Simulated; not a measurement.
**GeH₂O (triplet): correlated methods under varied settings**

What do other methods and options give for GeH₂O (triplet) at this geometry, and how long do they take?

The runs use an electronic-structure code, Gaussian basis; the settings change from run to run.

23 further runs of the same task are left out: 9 for a known fault of the program, 6 that didn't finish, 8 set aside as unsound or not needed.

**1. The system**

The geometry is a PBE0/def2-TZVP stationary point (not a proven minimum) of the parent state, kept for this charge and spin. No spin-orbit coupling is included. The filled d shell of Ge may be among the frozen orbitals whatever the setting's name suggests; the logs give the count.

4 atoms, charge 0, spin multiplicity 3.

Atoms are counted from 1 here; the program's logs count them from 0.

Bond lengths: Ge1–O2 1.791 Å, Ge1–H3 1.599 Å, O2–H4 0.961 Å. Angles: O2–Ge1–H3 92.3°, Ge1–O2–H4 111.5°.

**2. CISD/cc-pVDZ**

in.yaml reads:

```yaml
crystal:
  periodic: [false, false, false]
  atoms:
    - {symbol: Ge, position_ang: [0.000000, -0.045054, 0.336205]}
    - {symbol: O, position_ang: [0.000000, 0.151798, -1.443563]}
    - {symbol: H, position_ang: [0.000000, 1.535873, 0.576619]}
    - {symbol: H, position_ang: [0.000000, -0.698502, -1.891995]}
basis:
  gaussian: {orbitals: cc-pVDZ}
magnetization: {spin_polarized: false, initial_magnetization: 2}
correlation: {active_space: {ras: {orbitals: [5, 2, 29], electrons: 12, max_holes: 2, max_particles: 2}, fixed_orbitals: true}}
scf: {lower_state_search: full}
output: {forces: true}
```

Run with:

```sh
$ dft run in.yaml --threads 1 --pin off --events-out ev --progress --plain --max-ram 2393MiB
```

Log:

```text
Functional definition: HF
  name "HF"
  cite "Fock, Z. Phys. 61, 126 (1930) doi:10.1007/BF01340294"
  parent pbe
  exchange = exact_x
  correlation = 0
543 factors; integrals over basis functions are off by at most 1.4e-3 eV
mean field evaluation 1: about -58537.0754 eV, gradient 3.2e1 eV
mean field evaluation 2: about -58537.0792 eV, gradient 3.2e1 eV
mean field evaluation 4: about -58539.5241 eV, gradient 3.5e0 eV
mean field evaluation 8: about -58539.6394 eV, gradient 6.0e-2 eV
mean field evaluation 16: about -58537.0453 eV, gradient 8.9e-2 eV
mean field evaluation 32: about -58536.6018 eV, gradient 1.1e0 eV
mean field evaluation 64: about -58536.6039 eV, gradient 5.0e-1 eV
mean field evaluation 96: about -58539.1386 eV, gradient 2.8e0 eV
mean field evaluation 128: about -58539.6283 eV, gradient 1.0e0 eV
mean field -58539.63941116 eV, -2151.2920687673 hartree, gradient 1.8e-6 eV, S^2 2.000000; 10 other end points of the search recorded, 0 dependent functions left out
reference -58539.63941116 eV, -2151.2920687673 hartree; 22, 20 occupied and 29, 31 virtual orbitals, 543 factors
state -58546.65565371 eV, -2151.5499109255 hartree
the calculation of the forces begins
Total energy: -58546.65565371 eV, -2151.5499109255 hartree
Atom 0 at     0.000000    -0.045054     0.336205 Å, force     0.000000     1.560602     0.347974 eV/Å
Atom 1 at     0.000000     0.151798    -1.443563 Å, force     0.000000    -0.789821    -0.720668 eV/Å
Atom 2 at     0.000000     1.535873     0.576619 Å, force    -0.000000    -0.781294     0.707061 eV/Å
Atom 3 at     0.000000    -0.698502    -1.891995 Å, force     0.000000     0.010513    -0.334367 eV/Å
Dipole moment:     0.000000    -0.388456     0.122736 e Å
```

Run time: 6 s. Hardware: 1 thread of Arm Neoverse V2, shared host.

From the report: 93,496 determinants.

**3. NEVPT2(4,5)/cc-pVDZ**

Edit in.yaml of step 2 so:

```diff
@@ -10,4 +10,3 @@
 magnetization: {spin_polarized: false, initial_magnetization: 2}
-correlation: {active_space: {ras: {orbitals: [5, 2, 29], electrons: 12, max_holes: 2, max_particles: 2}, fixed_orbitals: true}}
-scf: {lower_state_search: full}
-output: {forces: true}
+correlation: {method: sc_nevpt2, electrons: valence, active_space: {window: {electrons: 4, orbitals: 5}, states: [{multiplicity: 3, weights: [0.5, 0.5, 1, 1]}, {multiplicity: 5, weights: [1]}]}}
+accuracy: high
```

The command is unchanged.

Log, cut to the lines that bear on the results:

```text
Functional definition: HF
  name "HF"
  cite "Fock, Z. Phys. 61, 126 (1930) doi:10.1007/BF01340294"
  parent pbe
[...]
1056 factors; integrals over basis functions are off by at most 4.4e-9 eV
[...]
mean field -58539.63965606 eV, -2151.2920777675 hartree, gradient 2.5e-8 eV, S^2 2.000000; 5 other end points of the search recorded, 0 dependent functions left out
reference -58539.63965606 eV, -2151.2920777675 hartree; 22, 20 occupied and 29, 31 virtual orbitals, 1056 factors
state -58539.06601106 eV, -2151.2709967024 hartree
state -58536.89968892 eV, -2151.1913858322 hartree
state -58536.37086897 eV, -2151.1719520575 hartree
state -58534.50081914 eV, -2151.1032289937 hartree
state -58539.06601106 eV, -2151.2709967024 hartree; corrected -58547.03385960 eV, -2151.5638097355 hartree
state -58536.89968892 eV, -2151.1913858322 hartree; corrected -58543.82813082 eV, -2151.4460013758 hartree
[...]
state -58534.69421142 eV, -2151.1103360289 hartree; corrected -58541.58359939 eV, -2151.3635163670 hartree
state -58533.62387459 eV, -2151.0710018760 hartree
state -58533.62387459 eV, -2151.0710018760 hartree; corrected -58540.37052952 eV, -2151.3189368714 hartree
state -58538.30897379 eV, -2151.2431760958 hartree; corrected -58547.75488396 eV, -2151.5903068918 hartree
state -58536.85135063 eV, -2151.1896094329 hartree; corrected -58543.97245358 eV, -2151.4513051393 hartree
state -58536.35557321 eV, -2151.1713899487 hartree; corrected -58544.45808436 eV, -2151.4691517412 hartree
state -58534.69421142 eV, -2151.1103360289 hartree; corrected -58541.58359939 eV, -2151.3635163670 hartree
state -58533.62387459 eV, -2151.0710018760 hartree; corrected -58540.37052952 eV, -2151.3189368714 hartree
WARN: the results are in doubt because another end's mean lies 0.076 eV lower, and its corrected mean 0.282 eV higher
Total energy: -58543.06897051 eV, -2151.4181027488 hartree
In doubt: another end's mean lies 0.076 eV lower, and its corrected mean 0.282 eV higher
```

It took 17 s on 1 thread of Arm Neoverse V2, shared host.

From the report: 48 determinants; active occupations (of the averaged states) 1.35, 1.34, 0.73, 0.55, 0.03. The program marks this result as in doubt; its last lines say why.

**4. BCCD(T) on ROHF/cc-pVDZ**

Edit in.yaml of step 3 so:

```diff
@@ -10,3 +10,3 @@
 magnetization: {spin_polarized: false, initial_magnetization: 2}
-correlation: {method: sc_nevpt2, electrons: valence, active_space: {window: {electrons: 4, orbitals: 5}, states: [{multiplicity: 3, weights: [0.5, 0.5, 1, 1]}, {multiplicity: 5, weights: [1]}]}}
+correlation: {method: bccd_t, electrons: outside_noble_gas}
 accuracy: high
```

Launched as before.

Log, cut to the lines that bear on the results:

```text
Functional definition: HF
  name "HF"
  cite "Fock, Z. Phys. 61, 126 (1930) doi:10.1007/BF01340294"
  parent pbe
[...]
1056 factors; integrals over basis functions are off by at most 4.4e-9 eV
[...]
mean field -58539.63965606 eV, -2151.2920777675 hartree, gradient 2.5e-8 eV, S^2 2.000000; 6 other end points of the search recorded, 0 dependent functions left out
[...]
determinant -58539.63965606 eV, -2151.2920777675 hartree, with singles and doubles -58547.20531391 eV, -2151.5701105651 hartree
determinant -58537.04561320 eV, -2151.1967484504 hartree, with singles and doubles -58544.05516009 eV, -2151.4543445475 hartree
determinant -58536.61090006 eV, -2151.1807730374 hartree, with singles and doubles -58544.42805624 eV, -2151.4680482282 hartree
15 core orbitals not correlated: weight in the atoms' cores, before any rotation towards them, 0.993 or more for the frozen orbitals, at most 0.006 for the correlated occupied ones
reference -58539.63965606 eV, -2151.2920777675 hartree; 7, 5 occupied and 29, 31 virtual orbitals, 1056 factors
second order -7.01720914 eV of doubles, -0.04038355 eV of singles
cycle   1  -7.54377817 eV  change    2.2e-2 eV  update   1.4e-2
[...]
cycle  23  -7.54562085 eV  change  -1.2e-10 eV  update  7.2e-10
perturbative correction -0.20972122 eV, -0.0077071125 hartree
Total energy: -58547.39499813 eV, -2151.5770813315 hartree
```

It took 8 s on 1 thread of Arm Neoverse V2, shared host.

From the report: correlation -7.7553 eV; largest double amplitude 0.04.

**5. NEVPT2(4,3)/cc-pVDZ**

Edit in.yaml of step 4 so:

```diff
@@ -10,3 +10,3 @@
 magnetization: {spin_polarized: false, initial_magnetization: 2}
-correlation: {method: bccd_t, electrons: outside_noble_gas}
+correlation: {method: sc_nevpt2, electrons: outside_noble_gas, active_space: {window: {electrons: 4, orbitals: 3}, states: [{multiplicity: 3, weights: [1, 1, 1]}], root: 2}}
 accuracy: high
```

Same command.

Log, cut to the lines that bear on the results:

```text
Functional definition: HF
  name "HF"
  cite "Fock, Z. Phys. 61, 126 (1930) doi:10.1007/BF01340294"
  parent pbe
[...]
1056 factors; integrals over basis functions are off by at most 4.4e-9 eV
[...]
mean field -58539.63965606 eV, -2151.2920777675 hartree, gradient 2.5e-8 eV, S^2 2.000000; 5 other end points of the search recorded, 0 dependent functions left out
reference -58539.63965606 eV, -2151.2920777675 hartree; 22, 20 occupied and 29, 31 virtual orbitals, 1056 factors
state -58538.31573428 eV, -2151.2434245395 hartree
state -58536.57973168 eV, -2151.1796276203 hartree
state -58532.42279992 eV, -2151.0268631958 hartree
state -58538.31573428 eV, -2151.2434245395 hartree; corrected -58547.09056037 eV, -2151.5658934502 hartree
state -58536.57973168 eV, -2151.1796276203 hartree; corrected -58543.29297337 eV, -2151.4263347021 hartree
state -58532.42279992 eV, -2151.0268631958 hartree; corrected -58540.02287728 eV, -2151.3061608873 hartree
state -58539.14132312 eV, -2151.2737643695 hartree
state -58534.95590164 eV, -2151.1199529673 hartree
state -58532.06381887 eV, -2151.0136708857 hartree
state -58539.14132312 eV, -2151.2737643695 hartree; corrected -58546.82781508 eV, -2151.5562377388 hartree
state -58534.95590164 eV, -2151.1199529673 hartree; corrected -58542.78755032 eV, -2151.4077607478 hartree
state -58532.06381887 eV, -2151.0136708857 hartree; corrected -58539.57004036 eV, -2151.2895194375 hartree
state -58538.31573428 eV, -2151.2434245395 hartree; corrected -58547.09056037 eV, -2151.5658934502 hartree
state -58536.57973168 eV, -2151.1796276203 hartree; corrected -58543.29297337 eV, -2151.4263347021 hartree
state -58532.42279992 eV, -2151.0268631958 hartree; corrected -58540.02287728 eV, -2151.3061608873 hartree
[...]
Total energy: -58540.02287728 eV, -2151.3061608873 hartree
```

Run time: 6 s. Hardware: 1 thread of Arm Neoverse V2, shared host.

From the report: 4 determinants; active occupations (of the averaged states) 1.33, 1.33, 1.33.

**6. CCSD(T) on ROHF/6-31G***

in.yaml reads:

```yaml
crystal:
  periodic: [false, false, false]
  atoms:
    - {symbol: Ge, position_ang: [0.000000, -0.045054, 0.336205]}
    - {symbol: O, position_ang: [0.000000, 0.151798, -1.443563]}
    - {symbol: H, position_ang: [0.000000, 1.535873, 0.576619]}
    - {symbol: H, position_ang: [0.000000, -0.698502, -1.891995]}
basis:
  gaussian: {orbitals: "6-31G*"}
magnetization: {spin_polarized: false, initial_magnetization: 2}
correlation: {method: ccsd_t, electrons: valence}
accuracy: high
output: {forces: true}
```

Launched as before.

Log, cut to the lines that bear on the results:

```text
Functional definition: HF
  name "HF"
  cite "Fock, Z. Phys. 61, 126 (1930) doi:10.1007/BF01340294"
  parent pbe
[...]
983 factors; integrals over basis functions are off by at most 3.9e-9 eV
[...]
mean field -58532.35691776 eV, -2151.0244420714 hartree, gradient 2.2e-8 eV, S^2 2.000000; 5 other end points of the search recorded, 0 dependent functions left out
[...]
determinant -58532.35691776 eV, -2151.0244420714 hartree, with singles and doubles -58543.75204663 eV, -2151.4432053332 hartree
determinant -58529.76560930 eV, -2150.9292132419 hartree, with singles and doubles -58540.55214561 eV, -2151.3256111397 hartree
determinant -58529.37309127 eV, -2150.9147884701 hartree, with singles and doubles -58541.01053730 eV, -2151.3424567238 hartree
10 core orbitals not correlated: weight in the atoms' cores, before any rotation towards them, 1.000 or more for the frozen orbitals, at most 0.000 for the correlated occupied ones
reference -58532.35691776 eV, -2151.0244420714 hartree; 12, 10 occupied and 32, 34 virtual orbitals, 983 factors
second order -11.27027262 eV of doubles, -0.04987571 eV of singles
cycle   1  -11.39595407 eV  change   -8.3e-4 eV  update   1.5e-3
[...]
cycle  19  -11.39670675 eV  change  -5.3e-10 eV  update   1.2e-9
perturbative correction -0.23452384 eV, -0.0086185920 hartree
[...]
Total energy: -58543.98814835 eV, -2151.4518819114 hartree
Atom 0 at     0.000000    -0.045054     0.336205 Å, force    -0.000000     1.050754     0.348883 eV/Å
Atom 1 at     0.000000     0.151798    -1.443563 Å, force    -0.000000    -0.175528    -0.402188 eV/Å
Atom 2 at     0.000000     1.535873     0.576619 Å, force     0.000000    -0.354450     0.672037 eV/Å
Atom 3 at     0.000000    -0.698502    -1.891995 Å, force     0.000000    -0.520776    -0.618732 eV/Å
Dipole moment:     0.000000    -0.345663     0.091806 e Å
```

Wall time 33 s (1 thread of Arm Neoverse V2, shared host); peak memory 0.32 GiB.

From the report: correlation -11.6312 eV; T1 0.022; largest double amplitude 0.04.

**7. The runs in one table**

Where basis and cores are those of an earlier UCCSDT(Q)/cc-pVDZ run (-58547.4462 eV), and the state is the same kind, the miss against it is given. † marks a result that the program doubts.

| level | correlated | functions | energy (eV) | from UCCSDT(Q) (meV) | time |
| --- | --- | --- | --- | --- | --- |
| CISD/cc-pVDZ | outside noble gas | 51 | -58546.6557 | 790.6 | 6 s |
| NEVPT2(4,5)/cc-pVDZ (mean of several states) † | valence | 51 | -58543.0690 |  | 17 s |
| BCCD(T) on ROHF/cc-pVDZ | outside noble gas | 51 | -58547.3950 | 51.2 | 8 s |
| NEVPT2(4,3)/cc-pVDZ (excited root 2 of an average) | outside noble gas | 51 | -58540.0229 |  | 6 s |
| CCSD(T) on ROHF/6-31G* | valence | 54 | -58543.9881 |  | 33 s |

**8. Summary of results**

```
quantity                         value
    runs                             5
quickest             CISD/cc-pVDZ, 6 s
 slowest  CCSD(T) on ROHF/6-31G*, 33 s
```

**Reading.** Total energies in different bases, with other cores or another treatment of relativity can't be set against each other. CCSD(T) on ROHF/6-31G* took 5 times as long as CISD/cc-pVDZ; the jobs differ in more than the method. Among the correlated runs with a miss given, it spans +51 to +791 meV.
